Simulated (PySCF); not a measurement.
# CHBFO+ (SMILES [O+]#CBF) at PBE/aug-cc-pVDZ

What is the vertical singlet–triplet gap of CHBFO+ at PBE/aug-cc-pVDZ? The job is set up through a Python script.

Program for the calculation: PySCF 2.14.0.

### Step 1. The structure to begin with

CHBFO+: 5 atoms, total charge +1, spin state singlet. SMILES: `[O+]#CBF`. The coordinates come from a GFN2-xTB relaxation.

Bond lengths: O1–C2 1.103 Å, C2–B3 1.597 Å, B3–F4 1.267 Å, B3–H5 1.177 Å. Angles: O1–C2–B3 170.6°, C2–B3–F4 119.5°, C2–B3–H5 115.9°, F4–B3–H5 124.6°.

### Step 2. The energy at PBE/aug-cc-pVDZ

calc.py reads:

```python
from pyscf import gto, dft

molecule = gto.Mole()
molecule.atom = [
    ('O', (0.493970, -1.218080, 1.588380)),
    ('C', (0.146750, -0.620160, 0.729320)),
    ('B', (-0.132910, 0.380610, -0.483230)),
    ('F', (-1.214410, 0.281190, -1.136490)),
    ('H', (0.706590, 1.176430, -0.697970)),
]
molecule.charge = 1
molecule.max_memory = 1860
molecule.basis = 'aug-cc-pvdz'
molecule.verbose = 4
molecule.build()

myscf = dft.RKS(molecule, xc='pbe')
myscf.conv_tol = 1e-10
myscf.grids.level = 0
myscf.kernel()
if not myscf.converged:
    myscf = myscf.newton().run(myscf.mo_coeff, myscf.mo_occ)

etot = myscf.e_tot
print('E(%s) = %.9f' % ('PBE', etot))
```

Started as:

```bash
$ OMP_NUM_THREADS=1 python calc.py
```

Output:

```text
PySCF version 2.14.0

[INPUT] num. atoms = 5
[INPUT] num. electrons = 28
[INPUT] charge = 1
[INPUT] spin (= nelec alpha-beta = 2S) = 0
[INPUT] symmetry False subgroup None
[INPUT] Mole.unit = angstrom
[INPUT] Symbol           X                Y                Z      unit          X                Y                Z       unit  Magmom
[INPUT]  1 O      0.493970000000  -1.218080000000   1.588380000000 AA    0.933468013751  -2.301837597810   3.001603181737 Bohr   0.0
[INPUT]  2 C      0.146750000000  -0.620160000000   0.729320000000 AA    0.277317308780  -1.171932553410   1.378215057168 Bohr   0.0
[INPUT]  3 B     -0.132910000000   0.380610000000  -0.483230000000 AA   -0.251163499216   0.719248660271  -0.913172355174 Bohr   0.0
[INPUT]  4 F     -1.214410000000   0.281190000000  -1.136490000000 AA   -2.294902302933   0.531372088966  -2.147654843307 Bohr   0.0
[INPUT]  5 H      0.706590000000   1.176430000000  -0.697970000000 AA    1.335261582356   2.223130504722  -1.318972143163 Bohr   0.0

nuclear repulsion = 88.9641229881072
number of shells = 37
number of NR pGTOs = 151
number of NR cGTOs = 101
basis = aug-cc-pvdz
ecp = {}

******** <class 'pyscf.dft.rks.RKS'> ********
method = RKS
initial guess = minao
damping factor = 0
level_shift factor = 0
DIIS = <class 'pyscf.scf.diis.CDIIS'>
diis_start_cycle = 1
diis_space = 8
diis_damp = 0
SCF conv_tol = 1e-10
SCF conv_tol_grad = None
SCF max_cycles = 50
direct_scf = True
direct_scf_tol = 1e-13
XC library pyscf.dft.libxc version 7.0.0
    S. Lehtola, C. Steigemann, M. J.T. Oliveira, and M. A.L. Marques.,  SoftwareX 7, 1–5 (2018)
XC functionals = pbe
    J. P. Perdew, K. Burke, and M. Ernzerhof.,  Phys. Rev. Lett. 77, 3865 (1996)
    J. P. Perdew, K. Burke, and M. Ernzerhof.,  Phys. Rev. Lett. 78, 1396 (1997)
    J. P. Perdew, K. Burke, and M. Ernzerhof.,  Phys. Rev. Lett. 77, 3865 (1996)
    J. P. Perdew, K. Burke, and M. Ernzerhof.,  Phys. Rev. Lett. 78, 1396 (1997)
radial grids:
    Treutler-Ahlrichs [JCP 102, 346 (1995); DOI:10.1063/1.469408] (M4) radial grids

becke partition: Becke, JCP 88, 2547 (1988); DOI:10.1063/1.454033
pruning grids: <function nwchem_prune>
grids dens level: 0
symmetrized grids: False
atomic radii adjust function: <function treutler_atomic_radii_adjust>
small_rho_cutoff = 0
Set gradient conv threshold to 1e-05
Initial guess from minao.
tot grids = 4968
init E= -238.911990625305
  HOMO = -0.382298409392008  LUMO = -0.170607141884481  gap/eV = 5.76041
cycle= 1 E= -237.969564463194  delta_E= 0.942  |g|= 0.703  |ddm|=  3.4
  HOMO = -0.552368816028689  LUMO = -0.442551422923149  gap/eV = 2.98828
cycle= 2 E= -236.937576063721  delta_E= 1.03  |g|= 2.42  |ddm|= 1.89
  HOMO = -0.576196110456401  LUMO = -0.445963981656203  gap/eV = 3.54380
cycle= 3 E= -238.070719383387  delta_E= -1.13  |g|= 0.147  |ddm|= 1.44
  HOMO = -0.591624318580324  LUMO = -0.431210624908372  gap/eV = 4.36508
cycle= 4 E= -238.072402640331  delta_E= -0.00168  |g|= 0.137  |ddm|= 0.212
  HOMO = -0.586067536175633  LUMO = -0.430077834758108  gap/eV = 4.24470
cycle= 5 E= -238.075611586122  delta_E= -0.00321  |g|= 0.0297  |ddm|= 0.103
  HOMO = -0.58544528837967  LUMO = -0.432593622003073  gap/eV = 4.15931
cycle= 6 E= -238.075819542312  delta_E= -0.000208  |g|= 0.0043  |ddm|= 0.0311
  HOMO = -0.58536552999729  LUMO = -0.432431442856191  gap/eV = 4.16155
cycle= 7 E= -238.075823446338  delta_E= -3.9e-06  |g|= 0.000987  |ddm|= 0.00513
  HOMO = -0.58526802005981  LUMO = -0.432350556092997  gap/eV = 4.16110
cycle= 8 E= -238.075823670691  delta_E= -2.24e-07  |g|= 0.000135  |ddm|= 0.00153
  HOMO = -0.585293280561335  LUMO = -0.432366801980918  gap/eV = 4.16134
cycle= 9 E= -238.07582367483  delta_E= -4.14e-09  |g|= 1.35e-05  |ddm|= 0.000222
  HOMO = -0.585290593548091  LUMO = -0.43236502493806  gap/eV = 4.16132
cycle= 10 E= -238.075823674867  delta_E= -3.66e-11  |g|= 4.18e-06  |ddm|= 1.77e-05
  HOMO = -0.585290605168833  LUMO = -0.432364889883092  gap/eV = 4.16132
Extra cycle  E= -238.075823674859  delta_E= 7.22e-12  |g|= 7.99e-06  |ddm|= 7.78e-06
converged SCF energy = -238.075823674859
E(PBE) = -238.075823675
```

It took 1.8 s on 1 thread of Arm Neoverse V1, shared host; peak memory 0.23 GiB.

### Step 3. The triplet, same level

run.py reads:

```python
from pyscf import gto, dft

molecule = gto.M(
    atom='''
O        0.493970      -1.218080       1.588380
C        0.146750      -0.620160       0.729320
B       -0.132910       0.380610      -0.483230
F       -1.214410       0.281190      -1.136490
H        0.706590       1.176430      -0.697970
''',
    basis='aug-cc-pvdz',
    verbose=3,
    spin=2,
    charge=1,
    max_memory=1860,
)

mf = dft.UKS(molecule)
mf.xc = 'pbe'
mf.conv_tol = 1e-10
mf.grids.level = 0
mf.kernel()
if not mf.converged:
    mf = mf.newton().run(mf.mo_coeff, mf.mo_occ)

etot = mf.e_tot
print('E(%s) = %.9f' % ('PBE', etot))
```

Started as:

```bash
$ OMP_NUM_THREADS=1 python run.py
```

Output:

```text
WARN: HOMO -0.170607141884481 >= LUMO -0.382298409392006

WARN: HOMO -0.454118280015797 >= LUMO -0.567451975610222

WARN: HOMO -0.451768419671578 >= LUMO -0.582322853610646

WARN: HOMO -0.441122164898622 >= LUMO -0.612776963070192

WARN: HOMO -0.43371965778995 >= LUMO -0.614076971328037

WARN: HOMO -0.435870674674569 >= LUMO -0.609822519830787

WARN: HOMO -0.4373419758534 >= LUMO -0.61060694376476

WARN: HOMO -0.436778365424847 >= LUMO -0.609959921460892

WARN: HOMO -0.436927849738199 >= LUMO -0.610085387465545

WARN: HOMO -0.436897126832983 >= LUMO -0.610068382146894

WARN: HOMO -0.436897436077723 >= LUMO -0.610061007131759

WARN: HOMO -0.436898134794904 >= LUMO -0.61005832869381

WARN: HOMO -0.436897555628875 >= LUMO -0.610059572523672

WARN: HOMO -0.436897446526795 >= LUMO -0.610059509373753

WARN: HOMO -0.43689762039631 >= LUMO -0.610059410500387

converged SCF energy = -237.907721768107  <S^2> = 2.0025799  2S+1 = 3.0017195
E(PBE) = -237.907721768
```

It took 2.3 s on 1 thread of Arm Neoverse V1, shared host; peak memory 0.24 GiB.

### Step 4. Summary of results

Level: PBE/aug-cc-pVDZ.

```
                                        quantity          value
                           singlet: total energy  -238.07582 Eh
                            singlet: HOMO energy      -15.93 eV
                            singlet: LUMO energy      -11.77 eV
                          singlet: HOMO–LUMO gap        4.16 eV
                           triplet: total energy  -237.90772 Eh
     triplet: HOMO energy (highest over α and β)      -11.89 eV
                                   triplet: ⟨S²⟩          2.003
vertical energy of the triplet above the singlet       4.574 eV
```

In words: At this shape the triplet lies 4.57 eV (105 kcal/mol) above the singlet. Mulliken charges (triplet) run from +0.02 on F4 to +0.66 on H5; in a basis this large or diffuse they mean little.
